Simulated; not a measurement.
# Al2O3: an energy map of one atom

The task, for Al2O3: map the energy of atom 5 (O) over a plane.

Method: DFT r2SCAN, scalar-relativistic, plane waves, PAW.

## 1. The starting structure

It takes space group R3m (No. 160, trigonal). The conventional cell has a = 3.002 Å, b = 3.002 Å, c = 17.300 Å, α = 90.00°, β = 90.00°, γ = 120.00°. Around Al (site symmetry 3m) lie 6 O at 1.96 to 1.98 Å. Al (site symmetry 3m) has 5 O at 1.73 to 1.96 Å as nearest neighbours. O (site symmetry 3m) has 3 Al at 1.73 Å as nearest neighbours. O (site symmetry 3m) has 4 Al at 1.92 to 1.98 Å as nearest neighbours. O (site symmetry 3m) is surrounded by 4 Al at 1.96 Å.

Structure file:

```xyz
5
Lattice="1.5008 0.8665 5.7667 -1.5008 0.8665 5.7667 0.0000 -1.7330 5.7667" Properties=species:S:1:pos:R:3 pbc="T T T"
Al    0.0000    0.0000   13.9623
Al    0.0000    0.0000    5.3066
O     0.0000    0.0000   16.8128
O     0.0000    0.0000    7.2293
O     0.0000    0.0000    3.3475
```

The structure comes from the Materials Project (structure only).

## 2. A first look at the start

input.yaml reads:

```yaml
crystal:
  lattice:
    - [1.500843248, 0.8665122532, 5.76671378]
    - [-1.500843248, 0.8665122532, 5.76671378]
    - [0.0, -1.7330245065, 5.76671378]
  atoms:
    - { symbol: Al, position: [0.80706128, 0.80706128, 0.80706128] }
    - { symbol: Al, position: [0.30673961, 0.30673961, 0.30673961] }
    - { symbol: O, position: [0.97182741, 0.97182741, 0.97182741] }
    - { symbol: O, position: [0.41787587, 0.41787587, 0.41787587] }
    - { symbol: O, position: [0.19349481, 0.19349481, 0.19349481] }
basis:
  ecutwfc: 500
kpoints:
  mp_grid: { grid: [6, 6, 6] }
hamiltonian:
  xc: r2scan
scf:
  occupations: { method: gaussian, width: 0.1 }
output:
  forces: true
  stress: true
  eigenvalues: true
```

Run with:

```sh
$ dft run input.yaml --threads 1 --pin off --max-ram 2560MiB --backend cpu --events-out ev --progress --plain --runs-dir out
```

The log of the run, shortened:

```text
Warning: RAYON_NUM_THREADS=1 ignored (pool sized by the plan → 1); use --threads N
[...]
Pseudopotentials: kind: paw
Pseudopotential: Al, paw, valence charge 3, recommended cutoff 500 eV (meta_gga), Al.paw
Pseudopotential: O, paw, valence charge 6, recommended cutoff 500 eV (meta_gga), O.paw
Functional definition: r2SCAN
[...]
Crystal: 5 atoms, lattice volume = 44.998 Å³
Basis set: ecut = 500 eV, 1167 PW (Γ), FFT grids on a1−a3, a2−a3, a3, exchange–correlation on 96×96×180 points (64 copies of the dense FFT grid, shifted against one another)
Bands: 17, of which v1, the nominal top of the filled ones, is band 12 counted from 1 (11 counted from 0)
Symmetry: 6 space group operations
Space group: R3m (ITA 160), of the structure as read, at distance tolerance 3.6e-5 Å
k-points: 32 of 216 (time reversal used)
[...]
SCF iter   1: F=—  HF=-2794.552077 eV  |F-HF|=—  |Δ(HF+E_count)|=         —  Δρ=9.19e-3  dr2=4.00e-2  dr2_τ=3.22e-1  ethr=1.77e-3  ⟨swp⟩=5.7  Hψ=3074  notcnv=0
[...]
SCF iter   8: F=-2794.780235 eV  HF=-2794.780235 eV  |F-HF|=8.05e-10  |Δ(HF+E_count)|=   5.70e-9  Δρ=3.44e-6  dr2=3.24e-9  dr2_τ=5.18e-10  ethr=4.17e-10  ⟨swp⟩=5.0  Hψ=2196  notcnv=0
[...]
SCF converged after 8 iterations
Free energy (F): -2794.780235 eV
[...]
E sigma→0 (E₀):  -2794.780235 eV
Fermi energy:    9.998639 eV
[...]
--- Forces (eV/Å), atoms counted from 1 ---
  atom   1  Al    -0.00000000     0.00000000    -0.02303864
  atom   2  Al     0.00000000     0.00000000    -0.00145462
  atom   3  O      0.00000000    -0.00000000     0.00980586
  atom   4  O     -0.00000000     0.00000000    -0.00878731
  atom   5  O      0.00000000    -0.00000000     0.02303336
[...]
--- Stress (GPa, compression-positive) ---
        0.506528       0.000000       0.000000
        0.000000       0.506528      -0.000000
        0.000000      -0.000000       1.027013
  P = ⅓ Tr σ = 0.6800 GPa (6.800 kbar)
--- Band table (eV; the first three rows and the last of 32) ---
  k-point 0: bands = ["-13.3707", "-11.6028", "-10.4539", "2.3869", "2.9311", "3.4737", "3.4737", "5.5054", "5.5054", "6.4315", "6.4315", "7.4559", "12.5414", "16.0661", "16.2202", "21.0562"]
[...]
```


The cell is taken as given, not relaxed at this level.

## 3. The undisturbed cell

input.yaml, as its differences from that of step 2:

```diff
@@ -14,3 +14,3 @@
 kpoints:
-  mp_grid: { grid: [6, 6, 6] }
+  mp_grid: { grid: [12, 12, 12] }
 hamiltonian:
@@ -18,3 +18,3 @@
 scf:
-  occupations: { method: gaussian, width: 0.1 }
+  occupations: { method: gaussian, width: 0.05 }
 output:
```

Run with:

```sh
$ dft run input.yaml --threads 1 --pin off --max-ram 2560MiB --backend cpu --events-out ev --progress --plain --runs-dir out
```

The log of the run, shortened:

```text
Warning: RAYON_NUM_THREADS=1 ignored (pool sized by the plan → 1); use --threads N
[...]
[... 4 set-up lines as earlier in the session ...]
[...]
Crystal: 5 atoms, lattice volume = 44.998 Å³
Basis set: ecut = 500 eV, 1167 PW (Γ), FFT grids on a1−a3, a2−a3, a3, exchange–correlation on 96×96×180 points (64 copies of the dense FFT grid, shifted against one another)
Bands: 17, of which v1, the nominal top of the filled ones, is band 12 counted from 1 (11 counted from 0)
[... 2 set-up lines as earlier in the session ...]
k-points: 189 of 1728 (time reversal used)
[...]
SCF converged after 8 iterations
Free energy (F): -2794.780379 eV
[...]
E sigma→0 (E₀):  -2794.780379 eV
Fermi energy:    9.998590 eV
[...]
--- Forces (eV/Å), atoms counted from 1 ---
  atom   1  Al    -0.00000000     0.00000000    -0.02304748
  atom   2  Al     0.00000000     0.00000000    -0.00145470
  atom   3  O      0.00000000    -0.00000000     0.00978955
  atom   4  O     -0.00000000     0.00000000    -0.00883627
  atom   5  O      0.00000000    -0.00000000     0.02310789
[...]
--- Stress (GPa, compression-positive) ---
        0.505267       0.000000       0.000000
        0.000000       0.505267      -0.000000
        0.000000      -0.000000       1.031307
  P = ⅓ Tr σ = 0.6806 GPa (6.806 kbar)
--- Band table (eV; the first three rows and the last of 189) ---
  k-point 0: bands = ["-13.3707", "-11.6029", "-10.4540", "2.3868", "2.9311", "3.4737", "3.4737", "5.5053", "5.5053", "6.4314", "6.4314", "7.4558", "12.5414", "16.0661", "16.2202", "21.0562"]
[...]
```


The reference gives a free energy of -2794.7804 eV, pressure 0.68 GPa, largest force 0.023 eV/Å and gap on the mesh 5.09 eV.

## 4. Next: an energy map of one atom

Atom 5 (O) is moved by p along (0.707, 0.707, 0.000) and q along (0.000, 0.000, 1.000) (Å), all else fixed; its images in the other cells move with it. Points alike by symmetry are run once.

## 5. Point p = -0.600, q = -0.600

input.yaml, as its differences from that of step 3:

```diff
@@ -10,3 +10,3 @@
     - { symbol: O, position: [0.41787587, 0.41787587, 0.41787587] }
-    - { symbol: O, position: [0.19349481, 0.19349481, 0.19349481] }
+    - { symbol: O, position: [-0.0641326696, 0.2185511279, 0.322020579] }
 basis:
```

Run with:

```sh
$ dft run input.yaml --threads 1 --pin off --max-ram 2560MiB --backend cpu --events-out ev --progress --plain --runs-dir out
```

The log of the run, shortened:

```text
Warning: RAYON_NUM_THREADS=1 ignored (pool sized by the plan → 1); use --threads N
[...]
[... 4 set-up lines as earlier in the session ...]
[...]
Crystal: 5 atoms, lattice volume = 44.998 Å³
Basis set: ecut = 500 eV, 1167 PW (Γ), FFT grids on a1−a3, a2−a3, a3, exchange–correlation on 96×96×180 points (64 copies of the dense FFT grid, shifted against one another)
Bands: 17, of which v1, the nominal top of the filled ones, is band 12 counted from 1 (11 counted from 0)
Symmetry: 1 space group operations
Space group: P1 (ITA 1), of the structure as read, at distance tolerance 3.6e-5 Å
k-points: 868 of 1728 (time reversal used)
[...]
SCF converged after 8 iterations
Free energy (F): -2786.973076 eV
[...]
E sigma→0 (E₀):  -2786.973076 eV
Fermi energy:    10.592442 eV
[...]
--- Forces (eV/Å), atoms counted from 1 ---
  atom   1  Al     4.05826073   -15.09955591    -7.68103074
  atom   2  Al    -0.21951485    -0.29131777     2.84044069
  atom   3  O     -0.00184338    -0.18764507    -2.41219916
  atom   4  O     -6.12033388    -3.15840480    -9.11492179
  atom   5  O      2.28342227    18.73686162    16.36736135
[...]
--- Stress (GPa, compression-positive) ---
       50.087434     -20.698639      24.238125
      -20.698299      89.740417      28.221252
       24.238082      28.221304      37.747624
  P = ⅓ Tr σ = 59.1918 GPa (591.918 kbar)
--- Band table (eV; the first three rows and the last of 868) ---
  k-point 0: bands = ["-14.1011", "-13.2367", "-8.6683", "2.3271", "2.6073", "2.6612", "2.8894", "3.5894", "5.0933", "6.4617", "7.0686", "9.8026", "11.3823", "15.5506", "17.1427", "19.7897"]
[...]
```

Run time: 56 s. Hardware: 1 thread of Intel Xeon 6975P-C (Granite Rapids), shared host; peak memory 1.2 GiB.

## 6. At p = -0.600, q = 0.000

input.yaml, as its differences from that of step 5:

```diff
@@ -10,3 +10,3 @@
     - { symbol: O, position: [0.41787587, 0.41787587, 0.41787587] }
-    - { symbol: O, position: [-0.0641326696, 0.2185511279, 0.322020579] }
+    - { symbol: O, position: [-0.029450872, 0.2532329254, 0.3567023766] }
 basis:
```

Run with:

```sh
$ dft run input.yaml --threads 1 --pin off --max-ram 2560MiB --backend cpu --events-out ev --progress --plain --runs-dir out
```

The log of the run, shortened:

```text
[...]
SCF converged after 8 iterations
Free energy (F): -2793.432164 eV
[...]
E sigma→0 (E₀):  -2793.432164 eV
Fermi energy:    10.060126 eV
[...]
--- Forces (eV/Å), atoms counted from 1 ---
  atom   1  Al     0.94584865    -2.94032392    -2.62178415
  atom   2  Al    -0.55509817    -0.52918048    -0.00419210
  atom   3  O     -0.01720095    -0.67440991     0.34270260
  atom   4  O     -1.37478378    -0.79706946    -0.97838980
  atom   5  O      1.00121966     4.94100416     3.26144160
[...]
--- Stress (GPa, compression-positive) ---
        6.047556      -2.293315       4.169701
       -2.293067      10.187966       7.411934
        4.169797       7.411859      18.925797
  P = ⅓ Tr σ = 11.7204 GPa (117.204 kbar)
--- Band table (eV; the first three rows and the last of 868) ---
  k-point 0: bands = ["-13.4089", "-11.6784", "-10.3851", "2.4249", "2.9508", "3.4233", "3.4642", "5.2381", "5.7141", "5.9635", "6.9270", "7.9205", "12.1997", "15.4595", "16.0096", "20.6719"]
[...]
```

It took 56 s on 1 thread of Intel Xeon 6975P-C (Granite Rapids), shared host; peak memory 1.2 GiB.

## 7. At p = -0.600, q = 0.600

input.yaml, as its differences from that of step 6:

```diff
@@ -10,3 +10,3 @@
     - { symbol: O, position: [0.41787587, 0.41787587, 0.41787587] }
-    - { symbol: O, position: [-0.029450872, 0.2532329254, 0.3567023766] }
+    - { symbol: O, position: [0.0052309256, 0.287914723, 0.3913841741] }
 basis:
```

Run with:

```sh
$ dft run input.yaml --threads 1 --pin off --max-ram 2560MiB --backend cpu --events-out ev --progress --plain --runs-dir out
```

The log of the run, shortened:

```text
[...]
SCF converged after 9 iterations
Free energy (F): -2789.328579 eV
[...]
E sigma→0 (E₀):  -2789.328579 eV
Fermi energy:    10.075563 eV
[...]
--- Forces (eV/Å), atoms counted from 1 ---
  atom   1  Al     0.22141283     0.32174714     1.93967285
  atom   2  Al     2.68974362     2.82711621     9.20862538
  atom   3  O      0.14539260    -2.43648762     6.48913181
  atom   4  O     -0.28020046    -0.16179663     3.47460050
  atom   5  O     -2.77633970    -0.55057138   -21.11159665
[...]
--- Stress (GPa, compression-positive) ---
       10.101758      -4.119513      16.704605
       -4.119457      25.804218       2.504171
       16.704680       2.504080      60.486349
  P = ⅓ Tr σ = 32.1308 GPa (321.308 kbar)
--- Band table (eV; the first three rows and the last of 868) ---
  k-point 0: bands = ["-13.4180", "-12.1447", "-9.3597", "1.1763", "3.3501", "3.9761", "4.4815", "4.6523", "5.0357", "6.6823", "7.1642", "8.4802", "11.2024", "15.5413", "16.4759", "20.2351"]
[...]
```

It took 64 s on 1 thread of Intel Xeon 6975P-C (Granite Rapids), shared host; peak memory 1.2 GiB.

## 8. Point p = 0.000, q = -0.600

input.yaml, as its differences from that of step 7:

```diff
@@ -10,3 +10,3 @@
     - { symbol: O, position: [0.41787587, 0.41787587, 0.41787587] }
-    - { symbol: O, position: [0.0052309256, 0.287914723, 0.3913841741] }
+    - { symbol: O, position: [0.1588130124, 0.1588130124, 0.1588130124] }
 basis:
@@ -23 +23,5 @@
   eigenvalues: true
+  write_density: true
+  write_potential: true
+  elf: true
+  volumetric_format: npy
```

Run with:

```sh
$ dft run input.yaml --threads 1 --pin off --max-ram 2560MiB --backend cpu --events-out ev --progress --plain --runs-dir out
```

The log of the run, shortened:

```text
[...]
SCF converged after 8 iterations
Free energy (F): -2791.643650 eV
[...]
E sigma→0 (E₀):  -2791.643650 eV
Fermi energy:    9.908569 eV
[...]
--- Forces (eV/Å), atoms counted from 1 ---
  atom   1  Al    -0.00000000     0.00000000    -4.68728123
  atom   2  Al     0.00000000    -0.00000000     3.40125736
  atom   3  O     -0.00000000     0.00000000    -2.85739946
  atom   4  O     -0.00000000     0.00000000    -5.34970206
  atom   5  O      0.00000000    -0.00000000     9.49280377
[...]
--- Stress (GPa, compression-positive) ---
       33.727019       0.000000      -0.000000
        0.000000      33.727019       0.000000
        0.000000       0.000000       8.136337
  P = ⅓ Tr σ = 25.1968 GPa (251.968 kbar)
--- Band table (eV; the first three rows and the last of 189) ---
  k-point 0: bands = ["-14.1040", "-12.5920", "-8.4916", "2.2016", "2.4013", "2.4013", "3.9444", "4.4667", "4.4667", "7.4342", "7.9029", "7.9029", "11.3667", "15.9719", "17.8228", "19.8909", "20.2300"]
[...]
```

It took 20 s on 1 thread of Intel Xeon 6975P-C (Granite Rapids), shared host; peak memory 0.61 GiB.

Axes a, b and c in the maps are those of this run's conventional cell (a, b, c = 3.002, 3.002, 17.300 Å).

Density in a lattice plane of the grid's cell (edges 3.00 and 17.30 Å, at 0.000 of the third edge), which holds Al and O.

Ten even steps from ' ' (0.03 e/Å³) to '@' (7.24 e/Å³):
```
**::      ::
            
            
            
            
            
            
            
            
      ..    
--..      ..
##::      ::
            
            
            
..          
@@==      ==
            
            
==..      ..
```
Columns run along the first of these edges and rows up along the second, over one cell in 6 and 20 even steps from the bottom left corner. Atoms in the plane (fractional): Al at (0.00, 0.81), Al at (0.00, 0.31), O at (1.00, 0.97), O at (0.00, 0.42), O at (0.00, 0.16).

ELF in the same plane.

Values, 12 rows by 6 columns:
```
0.62 0.45 0.16 0.08 0.16 0.45
0.01 0.16 0.59 0.61 0.60 0.15
0.10 0.26 0.55 0.60 0.55 0.26
0.03 0.09 0.36 0.53 0.36 0.09
0.02 0.05 0.15 0.22 0.15 0.05
0.05 0.08 0.60 0.85 0.60 0.08
0.25 0.79 0.53 0.05 0.53 0.79
0.05 0.05 0.36 0.55 0.36 0.05
0.30 0.15 0.14 0.22 0.14 0.15
0.29 0.79 0.59 0.06 0.59 0.79
0.04 0.05 0.53 0.82 0.53 0.05
0.83 0.81 0.37 0.06 0.37 0.81
```
Columns run along the first of these edges and rows up along the second, over one cell in 6 and 12 even steps from the bottom left corner. Atoms in the plane (fractional): Al at (0.00, 0.81), Al at (0.00, 0.31), O at (1.00, 0.97), O at (0.00, 0.42), O at (0.00, 0.16).

Both are smooth fields of the valence electrons: close to the nuclei they are not physical.

Outside the cores ELF peaks at 0.88 on the O–Al line, 0.8 Å from O; 0.86 in the shell around O, 0.6 Å from O.

## 9. p = 0.000, q = 0.600

input.yaml, as its differences from that of step 8:

```diff
@@ -10,3 +10,3 @@
     - { symbol: O, position: [0.41787587, 0.41787587, 0.41787587] }
-    - { symbol: O, position: [0.1588130124, 0.1588130124, 0.1588130124] }
+    - { symbol: O, position: [0.2281766076, 0.2281766076, 0.2281766076] }
 basis:
@@ -23,5 +23 @@
   eigenvalues: true
-  write_density: true
-  write_potential: true
-  elf: true
-  volumetric_format: npy
```

Run with:

```sh
$ dft run input.yaml --threads 1 --pin off --max-ram 2560MiB --backend cpu --events-out ev --progress --plain --runs-dir out
```

The log of the run, shortened:

```text
Warning: RAYON_NUM_THREADS=1 ignored (pool sized by the plan → 1); use --threads N
[...]
[... 4 set-up lines as earlier in the session ...]
[...]
Crystal: 5 atoms, lattice volume = 44.998 Å³
Basis set: ecut = 500 eV, 1167 PW (Γ), FFT grids on a1−a3, a2−a3, a3, exchange–correlation on 96×96×180 points (64 copies of the dense FFT grid, shifted against one another)
Bands: 17, of which v1, the nominal top of the filled ones, is band 12 counted from 1 (11 counted from 0)
[... 2 set-up lines as earlier in the session ...]
k-points: 189 of 1728 (time reversal used)
[...]
SCF converged after 9 iterations
Free energy (F): -2787.972359 eV
[...]
E sigma→0 (E₀):  -2787.972359 eV
Fermi energy:    9.812253 eV
[...]
--- Forces (eV/Å), atoms counted from 1 ---
  atom   1  Al     0.00000000    -0.00000000     2.31687268
  atom   2  Al     0.00000000    -0.00000000    22.43884356
  atom   3  O     -0.00000000    -0.00000000     5.13902778
  atom   4  O     -0.00000000    -0.00000000     3.99092639
  atom   5  O      0.00000000     0.00000000   -33.88594681
[...]
--- Stress (GPa, compression-positive) ---
        9.661476       0.000000      -0.000000
        0.000000       9.661476      -0.000000
       -0.000000      -0.000000     113.527054
  P = ⅓ Tr σ = 44.2833 GPa (442.833 kbar)
--- Band table (eV; the first three rows and the last of 189) ---
  k-point 0: bands = ["-13.3891", "-12.0866", "-9.5241", "0.8916", "3.5834", "4.3176", "4.3176", "4.7822", "4.7822", "6.9735", "6.9735", "7.3062", "11.3337", "15.5924", "16.6278", "20.6600"]
[...]
```

It took 15 s on 1 thread of Intel Xeon 6975P-C (Granite Rapids), shared host; peak memory 0.61 GiB.

## 10. At p = 0.600, q = -0.600

input.yaml, as its differences from that of step 9:

```diff
@@ -10,3 +10,3 @@
     - { symbol: O, position: [0.41787587, 0.41787587, 0.41787587] }
-    - { symbol: O, position: [0.2281766076, 0.2281766076, 0.2281766076] }
+    - { symbol: O, position: [0.3817586944, 0.099074897, -0.0043945541] }
 basis:
```

Run with:

```sh
$ dft run input.yaml --threads 1 --pin off --max-ram 2560MiB --backend cpu --events-out ev --progress --plain --runs-dir out
```

The log of the run, shortened:

```text
Warning: RAYON_NUM_THREADS=1 ignored (pool sized by the plan → 1); use --threads N
[...]
[... 4 set-up lines as earlier in the session ...]
[...]
Crystal: 5 atoms, lattice volume = 44.998 Å³
Basis set: ecut = 500 eV, 1167 PW (Γ), FFT grids on a1−a3, a2−a3, a3, exchange–correlation on 96×96×180 points (64 copies of the dense FFT grid, shifted against one another)
Bands: 17, of which v1, the nominal top of the filled ones, is band 12 counted from 1 (11 counted from 0)
[... 2 set-up lines as earlier in the session ...]
k-points: 868 of 1728 (time reversal used)
[...]
SCF converged after 8 iterations
Free energy (F): -2780.747792 eV
[...]
E sigma→0 (E₀):  -2780.747792 eV
Fermi energy:    10.162304 eV
[...]
--- Forces (eV/Å), atoms counted from 1 ---
  atom   1  Al    52.65259556    21.45219019   -19.49394795
  atom   2  Al     0.24835982     0.24834663     3.56868135
  atom   3  O      0.26371728     0.16192023    -2.75572806
  atom   4  O      0.38690827     3.28896486    -7.30815423
  atom   5  O    -53.55148906   -25.15131984    25.98882694
[...]
--- Stress (GPa, compression-positive) ---
      203.609191      63.918459     -55.872745
       63.918460      66.083631     -36.869159
      -55.872804     -36.869327      39.431079
  P = ⅓ Tr σ = 103.0413 GPa (1030.413 kbar)
--- Band table (eV; the first three rows and the last of 868) ---
  k-point 0: bands = ["-14.1730", "-12.7805", "-8.5293", "2.1200", "2.3235", "2.3519", "3.3167", "4.2058", "4.9321", "6.9219", "7.4436", "9.1804", "11.1442", "15.5584", "17.0249", "19.7696"]
[...]
```

Wall time 58 s (1 thread of Intel Xeon 6975P-C (Granite Rapids), shared host); peak memory 1.2 GiB.

## 11. Point p = 0.600, q = 0.000

input.yaml, as its differences from that of step 10:

```diff
@@ -10,3 +10,3 @@
     - { symbol: O, position: [0.41787587, 0.41787587, 0.41787587] }
-    - { symbol: O, position: [0.3817586944, 0.099074897, -0.0043945541] }
+    - { symbol: O, position: [0.416440492, 0.1337566946, 0.0302872434] }
 basis:
```

Run with:

```sh
$ dft run input.yaml --threads 1 --pin off --max-ram 2560MiB --backend cpu --events-out ev --progress --plain --runs-dir out
```

The log of the run, shortened:

```text
Warning: RAYON_NUM_THREADS=1 ignored (pool sized by the plan → 1); use --threads N
[...]
[... 4 set-up lines as earlier in the session ...]
[...]
Crystal: 5 atoms, lattice volume = 44.998 Å³
Basis set: ecut = 500 eV, 1167 PW (Γ), FFT grids on a1−a3, a2−a3, a3, exchange–correlation on 96×96×180 points (64 copies of the dense FFT grid, shifted against one another)
Bands: 17, of which v1, the nominal top of the filled ones, is band 12 counted from 1 (11 counted from 0)
[... 2 set-up lines as earlier in the session ...]
k-points: 868 of 1728 (time reversal used)
[...]
SCF converged after 8 iterations
Free energy (F): -2792.134539 eV
[...]
E sigma→0 (E₀):  -2792.134539 eV
Fermi energy:    10.028650 eV
[...]
--- Forces (eV/Å), atoms counted from 1 ---
  atom   1  Al     8.72477999     3.45351493    -7.86020017
  atom   2  Al     0.47576505     0.51981625     0.03014743
  atom   3  O      1.26274198     0.62221242     0.78915962
  atom   4  O      0.26897058     0.84158820    -0.43523406
  atom   5  O    -10.73224076    -5.43710943     7.47593262
[...]
--- Stress (GPa, compression-positive) ---
       27.295443       8.048016     -17.893224
        8.047998       9.069701      -9.890092
      -17.893163      -9.890111      35.474438
  P = ⅓ Tr σ = 23.9465 GPa (239.465 kbar)
--- Band table (eV; the first three rows and the last of 868) ---
  k-point 0: bands = ["-13.4735", "-11.6849", "-10.5115", "2.4293", "2.7866", "3.3929", "3.4578", "5.2318", "5.4737", "5.9275", "7.0003", "7.8994", "12.1579", "15.2722", "15.9753", "20.7811"]
[...]
```

Wall time 54 s (1 thread of Intel Xeon 6975P-C (Granite Rapids), shared host); peak memory 1.2 GiB.

(Part 1 of 2 ends here.)
